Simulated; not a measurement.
# Se: trial inputs, part 2 of 3

Aim: change settings of a sound input for Se at random, sound and unsound, see how each run ends, and step back from each failure until it runs.

DFT PBE, scalar-relativistic, plane waves, PAW for the reference; the trials change it, as their inputs show. The steps go on from the part before.

These settings were drawn at random to show what each does; none of the numbers is a converged property of the crystal.

The input of step 2, to which the differences refer:

```yaml
crystal:
  lattice:
    - [0.0, 3.12556657, 3.12556657]
    - [3.12556657, 0.0, 3.12556657]
    - [3.12556657, 3.12556657, 0.0]
  atoms:
    - { symbol: Se, position: [0.5, 0.5, 0.5] }
    - { symbol: Se, position: [0.75, 0.75, 0.75] }
basis:
  ecutwfc: 420
kpoints:
  mp_grid: { grid: [6, 6, 6] }
hamiltonian:
  xc: pbe
scf:
  occupations: { method: gaussian, width: 0.1 }
output:
  forces: true
  stress: true
  eigenvalues: true
```

## Step 6: Trial 2

Changes to input.yaml since step 2:

```diff
@@ -9,5 +9,5 @@
 basis:
-  ecutwfc: 420
+  ecutwfc: "17 Ry"
 kpoints:
-  mp_grid: { grid: [6, 6, 6] }
+  mp_grid: { grid: [2, 2, 2] }
 hamiltonian:
@@ -16,2 +16,3 @@
   occupations: { method: gaussian, width: 0.1 }
+  convergence: { dr2_threshold: "1e-10 eV" }
 output:
@@ -20 +21,6 @@
   eigenvalues: true
+relax:
+  adjacent_minimum: "off"
+  f_tol: 0.02
+  max_steps: 30
+  cell: {}
```

The run is started by

```console
dft run input.yaml --threads 1 --pin off --max-ram 1331MiB --backend cpu --events-out ev --progress --plain --runs-dir out
```

Log:

```text
Warning: basis.ecutwfc = 231.296783090898 eV is below the records' recommended 420 eV, and the density's cutoff is lower with it unless basis.ecutrho_ratio is high enough to keep the records' density cutoff: compare with a run at a higher cutoff
Warning: RAYON_NUM_THREADS=1 ignored (pool sized by the plan → 1); use --threads N
The last accepted step is kept in <dir> (removed where the run ends without a failure and the disk answers)
Engine: dft, aarch64-unknown-linux-gnu
Pseudopotentials: kind: paw
Pseudopotential: Se, paw, valence charge 16, recommended cutoff 420 eV (normal), Se.paw
Functional definition: PBE
  parameter kappa = 0.804
  parameter beta = 0.06672455060314922
  exchange = pbe_x(kappa = kappa, mu = beta*pi^2/3)
  correlation = pbe_c(beta = beta)
Crystal: 2 atoms, lattice volume = 61.068 Å³
Basis set: ecut = 231.296783090898 eV, 531 PW (Γ), exchange–correlation on 48×48×48 points (8 copies of the dense FFT grid, shifted against one another)
Bands: 20, of which v1, the nominal top of the filled ones, is band 16 counted from 1 (15 counted from 0)
Symmetry: 48 space group operations
Space group: Fd-3m (ITA 227), of the structure as read, at distance tolerance 3.9e-5 Å
k-points: 3 of 8
Non-local potential: Se, projectors of the file, l = 0: 2, l = 1: 2, l = 2: 3, l = 3: 1
PAW form: soft (Blöchl's): semilocal exchange-correlation on the pseudo side does not see the compensation charge
PAW one-centre angular grid: Se, 590 points (default); XC on 64 Gauss nodes
Initial density: superposition of atomic densities (neutral atoms: chi_scale 0, normalization atom), corrected by the library's trained network
Initial wavefunctions: pseudopotential atomic-orbital guess
Functional: x = pbe(κ = 0.804, μ = 0.2195149727645171), c = pbe(β = 0.06672455060314922)
SCF iter   1: F=—  HF=-10936.161960 eV  |F-HF|=—  |Δ(HF+E_count)|=         —  Δρ=5.20e-3  dr2=2.13e-2  ethr=1.77e-3  ⟨swp⟩=4.3  Hψ=222  notcnv=0
preconditioner: auto → LDOS  [insulator: Δε(μ)=1.107 eV  Ē_g=10.705 eV  σ=0.100 eV  W_gap=0.75  n_scr=14 (ndim 8)  ℏωp=16.5 eV  f_vac=0.196  D(μ)=8.99/eV (n_scr^D=136)  ε∞_Penn≈3.4  β→1.0]
SCF iter   2: F=—  HF=-10935.901805 eV  |F-HF|=—  |Δ(HF+E_count)|=   2.60e-1  Δρ=8.94e-3  dr2=4.36e-2  ethr=6.67e-5  ⟨swp⟩=3.3  Hψ=194  notcnv=0
SCF iter   3: F=—  HF=-10935.812363 eV  |F-HF|=—  |Δ(HF+E_count)|=   8.94e-2  Δρ=6.12e-4  dr2=1.48e-4  ethr=6.67e-5  ⟨swp⟩=2.0  Hψ=120  notcnv=0
SCF iter   4: F=—  HF=-10935.812094 eV  |F-HF|=—  |Δ(HF+E_count)|=   2.69e-4  Δρ=1.19e-4  dr2=1.46e-5  ethr=4.63e-7  ⟨swp⟩=2.0  Hψ=111  notcnv=0
SCF iter   5: F=—  HF=-10935.812077 eV  |F-HF|=—  |Δ(HF+E_count)|=   1.64e-5  Δρ=3.11e-5  dr2=1.37e-6  ethr=4.55e-8  ⟨swp⟩=2.7  Hψ=101  notcnv=0
SCF iter   6: F=—  HF=-10935.812078 eV  |F-HF|=—  |Δ(HF+E_count)|=   9.33e-7  Δρ=1.41e-6  dr2=1.04e-9  ethr=4.28e-9  ⟨swp⟩=2.0  Hψ=81  notcnv=0
SCF iter   7: F=-10935.812078 eV  HF=-10935.812078 eV  |F-HF|=1.35e-10  |Δ(HF+E_count)|=   3.70e-9  Δρ=2.40e-7  dr2=2.57e-11  ethr=1.00e-12  ⟨swp⟩=4.3  Hψ=197  notcnv=0
SCF 1 converged in 7 iterations: F = -10935.812078 eV  dr2 = 2.57e-11
relax step   1: F+E_penalty+E_count = -10935.81207834 eV  Δ(F+E_penalty+E_count) = +0.000e0 eV  max|allowed force component| = 2.313e-17 eV/Å  Δτ_max = 0.0000 Å  P = -4.215 GPa  Ω = 61.068 Å³  (7 SCF iters, accepted)
Crystal: 2 atoms, lattice volume = 53.280 Å³
Basis set: ecut = 231.296783090898 eV, 411 PW (Γ), exchange–correlation on 48×48×48 points (8 copies of the dense FFT grid, shifted against one another)
Initial density: handed on by an earlier stage of this run
Initial wavefunctions: those handed on with the density
iter 1 solved again at ethr=1.10e-5 eV; its pass at ethr=3.10e-3 eV (dr2=3.52e-3 eV) is discarded
SCF iter   1: F=—  HF=-10937.260629 eV  |F-HF|=—  |Δ(HF+E_count)|=         —  Δρ=2.57e-3  dr2=3.46e-3  ethr=1.10e-5  ⟨swp⟩=1.3  Hψ=307  notcnv=0
preconditioner: auto → LDOS  [insulator: Δε(μ)=1.264 eV  Ē_g=11.447 eV  σ=0.100 eV  W_gap=0.75  n_scr=14 (ndim 8)  ℏωp=17.6 eV  f_vac=0.130  D(μ)=8.99/eV (n_scr^D=168)  ε∞_Penn≈3.4  β→1.0]
SCF iter   2: F=—  HF=-10937.202925 eV  |F-HF|=—  |Δ(HF+E_count)|=   5.77e-2  Δρ=5.11e-3  dr2=1.34e-2  ethr=1.08e-5  ⟨swp⟩=5.3  Hψ=234  notcnv=0
SCF iter   3: F=—  HF=-10937.171105 eV  |F-HF|=—  |Δ(HF+E_count)|=   3.18e-2  Δρ=2.00e-4  dr2=1.03e-5  ethr=1.08e-5  ⟨swp⟩=2.3  Hψ=123  notcnv=0
SCF iter   4: F=—  HF=-10937.171070 eV  |F-HF|=—  |Δ(HF+E_count)|=   3.45e-5  Δρ=6.52e-5  dr2=2.19e-6  ethr=3.21e-8  ⟨swp⟩=2.3  Hψ=114  notcnv=0
SCF iter   5: F=—  HF=-10937.171071 eV  |F-HF|=—  |Δ(HF+E_count)|=   3.29e-7  Δρ=1.76e-5  dr2=1.48e-7  ethr=6.85e-9  ⟨swp⟩=2.0  Hψ=81  notcnv=0
SCF iter   6: F=—  HF=-10937.171071 eV  |F-HF|=—  |Δ(HF+E_count)|=   6.95e-8  Δρ=5.30e-6  dr2=9.67e-9  ethr=4.63e-10  ⟨swp⟩=3.0  Hψ=111  notcnv=0
SCF iter   7: F=-10937.171071 eV  HF=-10937.171071 eV  |F-HF|=3.46e-11  |Δ(HF+E_count)|=   4.81e-9  Δρ=2.95e-7  dr2=1.36e-11  ethr=1.00e-12  ⟨swp⟩=3.0  Hψ=278  notcnv=0
SCF 2 converged in 7 iterations: F = -10937.171071 eV  dr2 = 1.36e-11
relax step   2: F+E_penalty+E_count = -10937.17107086 eV  Δ(F+E_penalty+E_count) = -1.359e0 eV  max|allowed force component| = 2.035e-16 eV/Å  Δτ_max = 0.0000 Å  P = +20.663 GPa  Ω = 53.280 Å³  energy of the carried Pulay correction = +1.744e0 eV  (7 SCF iters, rejected (line search))
Crystal: 2 atoms, lattice volume = 59.593 Å³
iter 1 solved again at ethr=6.54e-6 eV; its pass at ethr=3.10e-3 eV (dr2=2.09e-3 eV) is discarded
SCF iter   1: F=—  HF=-10936.197291 eV  |F-HF|=—  |Δ(HF+E_count)|=         —  Δρ=1.89e-3  dr2=2.08e-3  ethr=6.54e-6  ⟨swp⟩=1.7  Hψ=323  notcnv=0
preconditioner: auto → LDOS  [insulator: Δε(μ)=1.132 eV  Ē_g=10.842 eV  σ=0.100 eV  W_gap=0.75  n_scr=14 (ndim 8)  ℏωp=16.7 eV  f_vac=0.184  D(μ)=8.99/eV (n_scr^D=136)  ε∞_Penn≈3.4  β→1.0]
SCF iter   2: F=—  HF=-10936.158467 eV  |F-HF|=—  |Δ(HF+E_count)|=   3.88e-2  Δρ=3.59e-3  dr2=7.45e-3  ethr=6.49e-6  ⟨swp⟩=3.7  Hψ=176  notcnv=0
SCF iter   3: F=—  HF=-10936.143612 eV  |F-HF|=—  |Δ(HF+E_count)|=   1.49e-2  Δρ=1.69e-4  dr2=8.80e-6  ethr=6.49e-6  ⟨swp⟩=2.0  Hψ=114  notcnv=0
SCF iter   4: F=—  HF=-10936.143580 eV  |F-HF|=—  |Δ(HF+E_count)|=   3.26e-5  Δρ=4.84e-5  dr2=2.09e-6  ethr=2.75e-8  ⟨swp⟩=2.0  Hψ=111  notcnv=0
SCF iter   5: F=—  HF=-10936.143579 eV  |F-HF|=—  |Δ(HF+E_count)|=   6.17e-7  Δρ=1.28e-5  dr2=1.96e-7  ethr=6.52e-9  ⟨swp⟩=2.0  Hψ=81  notcnv=0
SCF iter   6: F=—  HF=-10936.143579 eV  |F-HF|=—  |Δ(HF+E_count)|=   2.99e-8  Δρ=1.07e-6  dr2=7.22e-10  ethr=6.13e-10  ⟨swp⟩=2.0  Hψ=81  notcnv=0
SCF iter   7: F=-10936.143579 eV  HF=-10936.143579 eV  |F-HF|=6.55e-11  |Δ(HF+E_count)|=   1.64e-9  Δρ=2.35e-7  dr2=2.04e-11  ethr=1.00e-12  ⟨swp⟩=4.0  Hψ=195  notcnv=0
SCF 3 converged in 7 iterations: F = -10936.143579 eV  dr2 = 2.04e-11
relax step   3: F+E_penalty+E_count = -10936.14357919 eV  Δ(F+E_penalty+E_count) = -3.315e-1 eV  max|allowed force component| = 6.014e-17 eV/Å  Δτ_max = 0.0000 Å  P = +0.218 GPa  Ω = 59.593 Å³  energy of the carried Pulay correction = +3.130e-1 eV  (7 SCF iters, accepted)
[... from here on, the SCF cycles and remarks between the steps are left out ...]
relax step   4: F+E_penalty+E_count = -10936.12843724 eV  Δ(F+E_penalty+E_count) = +1.514e-2 eV  max|allowed force component| = 1.434e-16 eV/Å  Δτ_max = 0.0000 Å  P = +0.002 GPa  Ω = 59.664 Å³  energy of the carried Pulay correction = +2.978e-1 eV  (5 SCF iters, accepted)
relax step   5: F+E_penalty+E_count = -10936.12843724 eV  Δ(F+E_penalty+E_count) = -7.276e-12 eV  max|allowed force component| = 1.897e-16 eV/Å  Δτ_max = 0.0000 Å  P = -3.485 GPa  Ω = 59.664 Å³  stress off target by 3.48e0 GPa  SCF on the basis re-selected at this cell (its energy is not comparable with the rows above)  (3 SCF iters)
relax step   6: F+E_penalty+E_count = -10936.36246641 eV  Δ(F+E_penalty+E_count) = -2.340e-1 eV  max|allowed force component| = 1.712e-16 eV/Å  Δτ_max = 0.0000 Å  P = -0.358 GPa  Ω = 58.526 Å³  energy of the carried Pulay correction = +2.203e-1 eV  (6 SCF iters, accepted)
relax step   7: F+E_penalty+E_count = -10936.38572371 eV  Δ(F+E_penalty+E_count) = -2.326e-2 eV  max|allowed force component| = 1.712e-16 eV/Å  Δτ_max = 0.0000 Å  P = -0.028 GPa  Ω = 58.407 Å³  energy of the carried Pulay correction = +2.435e-1 eV  (5 SCF iters, accepted)
relax step   8: F+E_penalty+E_count = -10936.05005539 eV  Δ(F+E_penalty+E_count) = +3.357e-1 eV  max|allowed force component| = 1.897e-16 eV/Å  Δτ_max = 0.0000 Å  P = -2.959 GPa  Ω = 58.407 Å³  stress off target by 2.96e0 GPa  SCF on the basis re-selected at this cell (its energy is not comparable with the rows above)  (7 SCF iters)
relax step   9: F+E_penalty+E_count = -10936.28090443 eV  Δ(F+E_penalty+E_count) = -2.308e-1 eV  max|allowed force component| = 1.897e-16 eV/Å  Δτ_max = 0.0000 Å  P = +0.190 GPa  Ω = 57.328 Å³  energy of the carried Pulay correction = +2.215e-1 eV  (6 SCF iters, accepted)
relax step  10: F+E_penalty+E_count = -10936.26879864 eV  Δ(F+E_penalty+E_count) = +1.211e-2 eV  max|allowed force component| = 1.850e-16 eV/Å  Δτ_max = 0.0000 Å  P = +0.016 GPa  Ω = 57.387 Å³  energy of the carried Pulay correction = +2.093e-1 eV  (5 SCF iters, accepted)
relax step  11: F+E_penalty+E_count = -10936.19820542 eV  Δ(F+E_penalty+E_count) = +7.059e-2 eV  max|allowed force component| = 1.943e-16 eV/Å  Δτ_max = 0.0000 Å  P = -2.399 GPa  Ω = 57.387 Å³  stress off target by 2.40e0 GPa  SCF on the basis re-selected at this cell (its energy is not comparable with the rows above)  (6 SCF iters)
relax step  12: F+E_penalty+E_count = -10936.36429767 eV  Δ(F+E_penalty+E_count) = -1.661e-1 eV  max|allowed force component| = 2.082e-16 eV/Å  Δτ_max = 0.0000 Å  P = -0.044 GPa  Ω = 56.575 Å³  energy of the carried Pulay correction = +1.599e-1 eV  (6 SCF iters, accepted)
relax step  13: F+E_penalty+E_count = -10936.36429767 eV  Δ(F+E_penalty+E_count) = -1.819e-12 eV  max|allowed force component| = 1.897e-16 eV/Å  Δτ_max = 0.0000 Å  P = -1.902 GPa  Ω = 56.575 Å³  stress off target by 1.90e0 GPa  SCF on the basis re-selected at this cell (its energy is not comparable with the rows above)  (3 SCF iters)
relax step  14: F+E_penalty+E_count = -10936.51505223 eV  Δ(F+E_penalty+E_count) = -1.508e-1 eV  max|allowed force component| = 1.804e-16 eV/Å  Δτ_max = 0.0000 Å  P = +0.357 GPa  Ω = 55.784 Å³  energy of the carried Pulay correction = +1.469e-1 eV  (6 SCF iters, accepted)
relax step  15: F+E_penalty+E_count = -10936.49226221 eV  Δ(F+E_penalty+E_count) = +2.279e-2 eV  max|allowed force component| = 1.712e-16 eV/Å  Δτ_max = 0.0000 Å  P = +0.002 GPa  Ω = 55.907 Å³  energy of the carried Pulay correction = +1.240e-1 eV  (5 SCF iters, accepted)
relax step  16: F+E_penalty+E_count = -10935.97025191 eV  Δ(F+E_penalty+E_count) = +5.220e-1 eV  max|allowed force component| = 1.897e-16 eV/Å  Δτ_max = 0.0000 Å  P = -1.042 GPa  Ω = 55.907 Å³  stress off target by 1.04e0 GPa  SCF on the basis re-selected at this cell (its energy is not comparable with the rows above)  (7 SCF iters)
relax step  17: F+E_penalty+E_count = -10936.05276962 eV  Δ(F+E_penalty+E_count) = -8.252e-2 eV  max|allowed force component| = 2.405e-16 eV/Å  Δτ_max = 0.0000 Å  P = +0.152 GPa  Ω = 55.544 Å³  energy of the carried Pulay correction = +8.151e-2 eV  (6 SCF iters, accepted)
relax step  18: F+E_penalty+E_count = -10936.04302067 eV  Δ(F+E_penalty+E_count) = +9.749e-3 eV  max|allowed force component| = 2.498e-16 eV/Å  Δτ_max = 0.0000 Å  P = +0.008 GPa  Ω = 55.588 Å³  energy of the carried Pulay correction = +7.174e-2 eV  (5 SCF iters, accepted)
relax step  19: F+E_penalty+E_count = -10936.04302067 eV  Δ(F+E_penalty+E_count) = -1.601e-10 eV  max|allowed force component| = 2.313e-16 eV/Å  Δτ_max = 0.0000 Å  P = -0.786 GPa  Ω = 55.588 Å³  stress off target by 7.86e-1 GPa  SCF on the basis re-selected at this cell (its energy is not comparable with the rows above)  (3 SCF iters)
relax step  20: F+E_penalty+E_count = -10936.09598220 eV  Δ(F+E_penalty+E_count) = -5.296e-2 eV  max|allowed force component| = 2.128e-16 eV/Å  Δτ_max = 0.0000 Å  P = -0.005 GPa  Ω = 55.349 Å³  energy of the carried Pulay correction = +5.237e-2 eV  (6 SCF iters, accepted)
relax step  21: F+E_penalty+E_count = -10936.09598220 eV  Δ(F+E_penalty+E_count) = +0.000e0 eV  max|allowed force component| = 1.943e-16 eV/Å  Δτ_max = 0.0000 Å  P = -0.592 GPa  Ω = 55.349 Å³  stress off target by 5.92e-1 GPa  SCF on the basis re-selected at this cell (its energy is not comparable with the rows above)  (3 SCF iters)
relax step  22: F+E_penalty+E_count = -10936.13423879 eV  Δ(F+E_penalty+E_count) = -3.826e-2 eV  max|allowed force component| = 1.665e-16 eV/Å  Δτ_max = 0.0000 Å  P = -0.018 GPa  Ω = 55.174 Å³  energy of the carried Pulay correction = +3.792e-2 eV  (6 SCF iters, accepted)
relax step  23: F+E_penalty+E_count = -10936.13423879 eV  Δ(F+E_penalty+E_count) = +0.000e0 eV  max|allowed force component| = 2.174e-16 eV/Å  Δτ_max = 0.0000 Å  P = -0.447 GPa  Ω = 55.174 Å³  stress off target by 4.47e-1 GPa  SCF on the basis re-selected at this cell (its energy is not comparable with the rows above)  (3 SCF iters)
relax step  24: F+E_penalty+E_count = -10936.16351603 eV  Δ(F+E_penalty+E_count) = -2.928e-2 eV  max|allowed force component| = 2.452e-16 eV/Å  Δτ_max = 0.0000 Å  P = -0.002 GPa  Ω = 55.038 Å³  energy of the carried Pulay correction = +2.909e-2 eV  (6 SCF iters, accepted)
relax step  25: F+E_penalty+E_count = -10936.16351603 eV  Δ(F+E_penalty+E_count) = -1.819e-12 eV  max|allowed force component| = 2.267e-16 eV/Å  Δτ_max = 0.0000 Å  P = -0.334 GPa  Ω = 55.038 Å³  stress off target by 3.34e-1 GPa  SCF on the basis re-selected at this cell (its energy is not comparable with the rows above)  (3 SCF iters)
relax step  26: F+E_penalty+E_count = -10936.18520857 eV  Δ(F+E_penalty+E_count) = -2.169e-2 eV  max|allowed force component| = 1.850e-16 eV/Å  Δτ_max = 0.0000 Å  P = -0.001 GPa  Ω = 54.936 Å³  energy of the carried Pulay correction = +2.159e-2 eV  (5 SCF iters, accepted)
relax step  27: F+E_penalty+E_count = -10936.00954708 eV  Δ(F+E_penalty+E_count) = +1.757e-1 eV  max|allowed force component| = 1.897e-16 eV/Å  Δτ_max = 0.0000 Å  P = +1.007 GPa  Ω = 54.936 Å³  stress off target by 1.01e0 GPa  SCF on the basis re-selected at this cell (its energy is not comparable with the rows above)  (6 SCF iters)
relax step  28: F+E_penalty+E_count = -10935.93890446 eV  Δ(F+E_penalty+E_count) = +7.064e-2 eV  max|allowed force component| = 2.128e-16 eV/Å  Δτ_max = 0.0000 Å  P = -0.194 GPa  Ω = 55.244 Å³  energy of the carried Pulay correction = -7.142e-2 eV  (6 SCF iters, accepted)
relax step  29: F+E_penalty+E_count = -10935.95195795 eV  Δ(F+E_penalty+E_count) = -1.305e-2 eV  max|allowed force component| = 1.712e-16 eV/Å  Δτ_max = 0.0000 Å  P = +0.025 GPa  Ω = 55.188 Å³  energy of the carried Pulay correction = -5.840e-2 eV  (5 SCF iters, accepted)
iter 1 solved again at ethr=2.88e-6 eV; its pass at ethr=3.10e-3 eV (dr2=9.22e-4 eV) is discarded
SCF iter   1: F=—  HF=-10935.979073 eV  |F-HF|=—  |Δ(HF+E_count)|=         —  Δρ=5.80e-3  dr2=9.26e-4  ethr=2.88e-6  ⟨swp⟩=2.3  Hψ=357  notcnv=0
preconditioner: auto → LDOS  [insulator: Δε(μ)=1.219 eV  Ē_g=11.251 eV  σ=0.100 eV  W_gap=0.75  n_scr=14 (ndim 8)  ℏωp=17.3 eV  f_vac=0.170  D(μ)=8.99/eV (n_scr^D=168)  ε∞_Penn≈3.4  β→1.0]
SCF iter   2: F=—  HF=-10936.131750 eV  |F-HF|=—  |Δ(HF+E_count)|=   1.53e-1  Δρ=8.63e-4  dr2=5.30e-4  ethr=2.88e-6  ⟨swp⟩=2.0  Hψ=119  notcnv=0
SCF iter   3: F=—  HF=-10936.130519 eV  |F-HF|=—  |Δ(HF+E_count)|=   1.23e-3  Δρ=3.13e-4  dr2=2.78e-5  ethr=1.65e-6  ⟨swp⟩=2.0  Hψ=111  notcnv=0
SCF iter   4: F=—  HF=-10936.131221 eV  |F-HF|=—  |Δ(HF+E_count)|=   7.02e-4  Δρ=5.10e-5  dr2=1.93e-6  ethr=8.68e-8  ⟨swp⟩=2.3  Hψ=75  notcnv=0
SCF iter   5: F=—  HF=-10936.131222 eV  |F-HF|=—  |Δ(HF+E_count)|=   1.05e-6  Δρ=1.41e-5  dr2=2.43e-7  ethr=6.03e-9  ⟨swp⟩=3.0  Hψ=111  notcnv=0
SCF iter   6: F=—  HF=-10936.131222 eV  |F-HF|=—  |Δ(HF+E_count)|=   5.65e-8  Δρ=2.26e-6  dr2=4.07e-9  ethr=7.58e-10  ⟨swp⟩=2.0  Hψ=81  notcnv=0
SCF iter   7: F=—  HF=-10936.131222 eV  |F-HF|=—  |Δ(HF+E_count)|=   1.04e-8  Δρ=4.45e-7  dr2=1.10e-10  ethr=1.27e-11  ⟨swp⟩=2.0  Hψ=81  notcnv=0
SCF iter   8: F=-10936.131222 eV  HF=-10936.131222 eV  |F-HF|=3.64e-12  |Δ(HF+E_count)|=  1.33e-10  Δρ=5.85e-8  dr2=1.80e-12  ethr=1.00e-12  ⟨swp⟩=4.0  Hψ=178  notcnv=0
SCF 30 converged in 8 iterations: F = -10936.131222 eV  dr2 = 1.80e-12
relax step  30: F+E_penalty+E_count = -10936.13122176 eV  Δ(F+E_penalty+E_count) = -1.793e-1 eV  max|allowed force component| = 1.619e-16 eV/Å  Δτ_max = 0.0000 Å  P = -0.459 GPa  Ω = 55.188 Å³  stress off target by 4.59e-1 GPa  SCF on the basis re-selected at this cell (its energy is not comparable with the rows above)  (8 SCF iters)
basis re-selected at this cell: Δ(F+E_penalty+E_count) = -1.793e-1 eV, ΔP = -0.483 GPa vs the last step (what re-selecting the basis moved, of the pressure what is left beyond the Pulay correction that the steps carried, after the strain that the cell walked since its last selection, with what the two solves' SCF thresholds leave and, on support functions, any second-order correction that the steps lacked; it is no measure of the basis error at this ecutwfc). This SCF's stress stands 4.59e-1 GPa from its target on what of the cell is left free (relax.cell.stress_tol is 5.00e-2 GPa) and its largest allowed force component is 1.62e-16 eV/Å (relax.f_tol is 2.00e-2 eV/Å): not within both, so this SCF does not close the relaxation
Step failed. What follows is not a result of the run: it is the report of the last solve that finished, which converged after 8 SCF iterations.
Free energy (F): -10936.131222 eV
Harris-Foulkes:  -10936.131222 eV  (|F-HF|=3.64e-12)
Internal energy: -10936.086281 eV  (E = F + TS)
E sigma→0 (E₀):  -10936.108752 eV
Entropy (-TS):   -0.044940 eV (-22.470 meV/atom)
Fermi energy:    7.517138 eV
--- Per-component energies (eV) ---
  E_band       = -858.694275
  E_kinetic    = 234.297072
  E_local      = -5228.492715  (includes V_loc(G=0)·N_el)
  E_nonlocal   = -1153.292706
  E_hartree    = 2562.299292
  E_xc         = -207.222212
  E_vxc        = -194.565144  (∫ρ·V_xc dr)
  E_paw        = -3857.981919  (= ΣΔE_a)
  E_vpaw       = 358.809385  (= ΣTr[D̂ρ^β])
  E_aug_tail   = -0.048680  (compensation charges beyond the density's cutoff)
  E_ewald      = -3285.644413
  E_smearing   = -0.044940  (= −TS)
  E_closure    = 0.000000  (closes the sum)
  Σ components = -10936.131222   (vs F -10936.131222, Δ=0.00e0)
--- Forces (eV/Å), atoms counted from 1 ---
  atom   1  Se     0.00000000     0.00000000     0.00000000
  atom   2  Se    -0.00000000    -0.00000000    -0.00000000
  max |Σ_I F_I| component: 9.25e-18 eV/Å
--- Stress (GPa, compression-positive) ---
       -0.458531      -0.000000      -0.000000
       -0.000000      -0.458531      -0.000000
       -0.000000      -0.000000      -0.458531
  P = ⅓ Tr σ = -0.4585 GPa (-4.585 kbar)
--- Band table (eV) ---
  k-point 0: bands = ["-43.1644", "-43.1644", "-43.1644", "-43.1236", "-43.1236", "-43.1155", "-43.1155", "-43.0999", "-43.0999", "-43.0999", "-8.9863", "-2.6641", "3.3896", "3.3896", "3.3896", "6.3447", "6.3447", "6.3447", "11.7203", "15.1663"]
  k-point 1: bands = ["-43.1534", "-43.1203", "-43.1203", "-43.1140", "-43.1140", "-43.0963", "-43.0963", "-43.0790", "-43.0549", "-43.0549", "-7.8165", "-5.1532", "2.5853", "2.5853", "2.7731", "7.5648", "7.5648", "9.4742", "14.2731", "14.3570"]
  k-point 2: bands = ["-43.1290", "-43.1290", "-43.1276", "-43.1276", "-43.1238", "-43.1238", "-43.1181", "-43.1181", "-43.0803", "-43.0803", "-6.5863", "-6.5863", "1.6923", "1.6923", "5.1275", "5.1275", "9.8912", "9.8912", "13.7574", "13.7574"]
End of that report.
this run last wrote the structure of step 30 to <dir>
Error: variable-cell relaxation did not converge after 30 `relax_step` rows, as none of its last 11 fresh-basis SCF(s) at a relaxed cell met both thresholds with a finite energy. The last misses `relax.cell.stress_tol`: largest allowed force component 1.62e-16 eV/Å (`relax.f_tol` 2.00e-2 eV/Å), stress off the target on the free part of the cell 4.59e-1 GPa (`relax.cell.stress_tol` 5.00e-2 GPa), F+E_penalty+E_count -10936.13122176 eV. The closest is row 25, whose structure comes with this error. Larger ratio of force or stress to its threshold at each such SCF whose figures are numbers: 69.698, 59.173, 47.977, 38.031, 20.833, 15.729, 11.836, 8.941, 6.684, 20.133, 9.171. The dense FFT grid had 24×24×24 points at the cell where the steps before the first such SCF started and at every such SCF. After the last such SCF `relax.max_steps` ran out. If the threshold ratios fall while the rows' cell is stable, continue in a new run from this error's structure with a larger `relax.max_steps`. Ratios that fall only as the cell collapses won't converge, and for ratios that don't fall see `relax.cell`. Where this run's directory can be resumed (`checkpoint.write`), a resume goes on for up to `relax.max_steps` more
  cell:  # Å, volume = 55.0382 Å³
    - [1.221774698902279e-32, 3.0191039879057917, 3.0191039879057917]
    - [3.0191039879057917, 4.596025550032288e-32, 3.0191039879057917]
    - [3.0191039879057917, 3.0191039879057917, 4.1312321060461274e-32]
  atoms:
    - { symbol: Se, position: [0.49999999999999994, 0.49999999999999994, 0.49999999999999994] }
    - { symbol: Se, position: [0.7499999999999999, 0.7499999999999999, 0.7499999999999999] }
```

Run time: 14 s. Hardware: 1 thread of an Arm CPU, shared host; peak memory 0.32 GiB.

The run stops unconverged after 162 SCF iterations.

(Continued in part 3 of 3.)
